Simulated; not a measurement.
Molecular dynamics of Li₃Si₂Sn₂S₈, charge -1

Input file:

```yaml
accuracy: low
crystal:
  lattice:
    - [6.599875, 0.0, 0.0]
    - [0.0, 6.599875, 0.0]
    - [0.0, 0.0, 7.883419]
  atoms:
    - { symbol: Li, position: [0.5, 0.0, 0.25] }
    - { symbol: Si, position: [0.0, 0.0, 0.5] }
    - { symbol: Sn, position: [0.0, 0.0, 0.0] }
    - { symbol: S, position: [0.3080085, 0.3080085, 0.1583025] }
    - { symbol: S, position: [0.8080085, 0.1919915, 0.3416975] }
    - { symbol: S, position: [0.1919915, 0.8080085, 0.3416975] }
    - { symbol: S, position: [0.1919915, 0.1919915, 0.6583025] }
    - { symbol: Li, position: [0.0, 0.5, 0.75] }
    - { symbol: Li, position: [0.5, 0.0, 0.75] }
    - { symbol: Si, position: [0.5, 0.5, 0.0] }
    - { symbol: Sn, position: [0.5, 0.5, 0.5] }
    - { symbol: S, position: [0.8080085, 0.8080085, 0.6583025] }
    - { symbol: S, position: [0.3080085, 0.6919915, 0.8416975] }
    - { symbol: S, position: [0.6919915, 0.3080085, 0.8416975] }
    - { symbol: S, position: [0.6919915, 0.6919915, 0.1583025] }
total_charge: -1
basis:
  ecutwfc: 420.0
kpoints:
  mp_grid: { grid: [2, 2, 2] }
hamiltonian:
  xc: pbe
scf:
  occupations: { method: fermi_dirac, width: 0.05 }
  lower_state_search: "off"
md:
  timestep: 1.5
  n_steps: 160
  ensemble: nvt_langevin
  temperature: 500.0
  initial_velocities: maxwell_boltzmann
  seed: 754388
  friction: 0.02
```

Command:

```bash
$ dft run input.yaml --threads 1 --pin off --max-ram 3072MiB --backend cpu --events-out ev --progress --plain --runs-dir out
```

It starts from an unrelaxed structure (largest force component 0.64 eV/Å).

Output, in part (step lines):

```
md step     0: t =     0.00 fs  T =   466.7 K  F+E_penalty+E_count = -21157.48728959 eV  E_kin = 0.904820 eV  (9 SCF iters)
md step     1: t =     1.50 fs  T =   501.4 K  F+E_penalty+E_count = -21157.49266786 eV  E_kin = 0.972141 eV  (7 SCF iters)
md step     2: t =     3.00 fs  T =   506.5 K  F+E_penalty+E_count = -21157.49396230 eV  E_kin = 0.982044 eV  (7 SCF iters)
md step     3: t =     4.50 fs  T =   499.7 K  F+E_penalty+E_count = -21157.49038002 eV  E_kin = 0.968886 eV  (7 SCF iters)
md step     4: t =     6.00 fs  T =   462.5 K  F+E_penalty+E_count = -21157.48066331 eV  E_kin = 0.896687 eV  (7 SCF iters)
md step     5: t =     7.50 fs  T =   430.2 K  F+E_penalty+E_count = -21157.46494793 eV  E_kin = 0.834058 eV  (5 SCF iters)
md step     6: t =     9.00 fs  T =   423.9 K  F+E_penalty+E_count = -21157.44370070 eV  E_kin = 0.821927 eV  (5 SCF iters)
md step     7: t =    10.50 fs  T =   480.1 K  F+E_penalty+E_count = -21157.42087422 eV  E_kin = 0.930860 eV  (5 SCF iters)
[... lines left out ...]
md step   159: t =   238.50 fs  T =   242.3 K  F+E_penalty+E_count = -21156.87604957 eV  E_kin = 0.469846 eV  (5 SCF iters)
md step   160: t =   240.00 fs  T =   296.0 K  F+E_penalty+E_count = -21156.90921768 eV  E_kin = 0.574002 eV  (7 SCF iters)
```

The steps, from the saved trajectory:

| time (fs) | T (K) | potential energy less start (eV) |
| --- | --- | --- |
| 0.0 | 467 | 0.000 |
| 7.5 | 430 | 0.022 |
| 15.0 | 472 | 0.132 |
| 22.5 | 535 | 0.193 |
| 30.0 | 415 | 0.237 |
| 37.5 | 455 | 0.258 |
| 45.0 | 437 | 0.372 |
| 52.5 | 300 | 0.452 |
| 60.0 | 409 | 0.397 |
| 67.5 | 504 | 0.397 |
| 75.0 | 448 | 0.532 |
| 82.5 | 376 | 0.541 |
| 90.0 | 517 | 0.402 |
| 97.5 | 561 | 0.365 |
| 105.0 | 662 | 0.432 |
| 112.5 | 625 | 0.490 |
| 120.0 | 696 | 0.413 |
| 127.5 | 680 | 0.345 |
| 135.0 | 521 | 0.424 |
| 142.5 | 530 | 0.587 |
| 150.0 | 370 | 0.650 |
| 157.5 | 445 | 0.543 |
| 165.0 | 578 | 0.461 |
| 172.5 | 538 | 0.440 |
| 180.0 | 589 | 0.428 |
| 187.5 | 524 | 0.306 |
| 195.0 | 670 | 0.212 |
| 202.5 | 511 | 0.306 |
| 210.0 | 459 | 0.380 |
| 217.5 | 343 | 0.466 |
| 225.0 | 324 | 0.522 |
| 232.5 | 274 | 0.636 |
| 240.0 | 296 | 0.578 |

The run went to its last step. A run of 0.24 ps of so small a system gives no equilibrium averages. Limits of this set-up: low accuracy level, charged cell in a uniform background, uncorrected.

Mean squared displacements from the first frame to the last, about the centre of mass: Li 0.07 Å², Si 0.03 Å², Sn 0.14 Å², S 0.13 Å².

Last frame:

```xyz
15
Lattice="6.5999 0.0000 0.0000 0.0000 6.5999 0.0000 0.0000 0.0000 7.8834" Properties=species:S:1:pos:R:3
Li 3.250 -0.133 2.686
Si 0.028 -0.117 4.506
Sn -0.263 -0.023 0.257
S 2.053 1.767 1.679
S 5.206 0.869 3.268
S 1.438 5.322 3.680
S 1.228 1.128 5.776
Li 0.138 3.227 6.374
Li 3.457 -0.113 6.402
Si 3.358 3.053 0.374
Sn 3.237 3.368 3.890
S 5.528 5.261 5.928
S 2.258 4.312 7.085
S 4.669 1.830 7.079
S 4.701 4.335 1.736
```

Time of the run: 17 min on 1 thread of Arm Neoverse V1, on a shared host, peak memory 0.67 GiB.
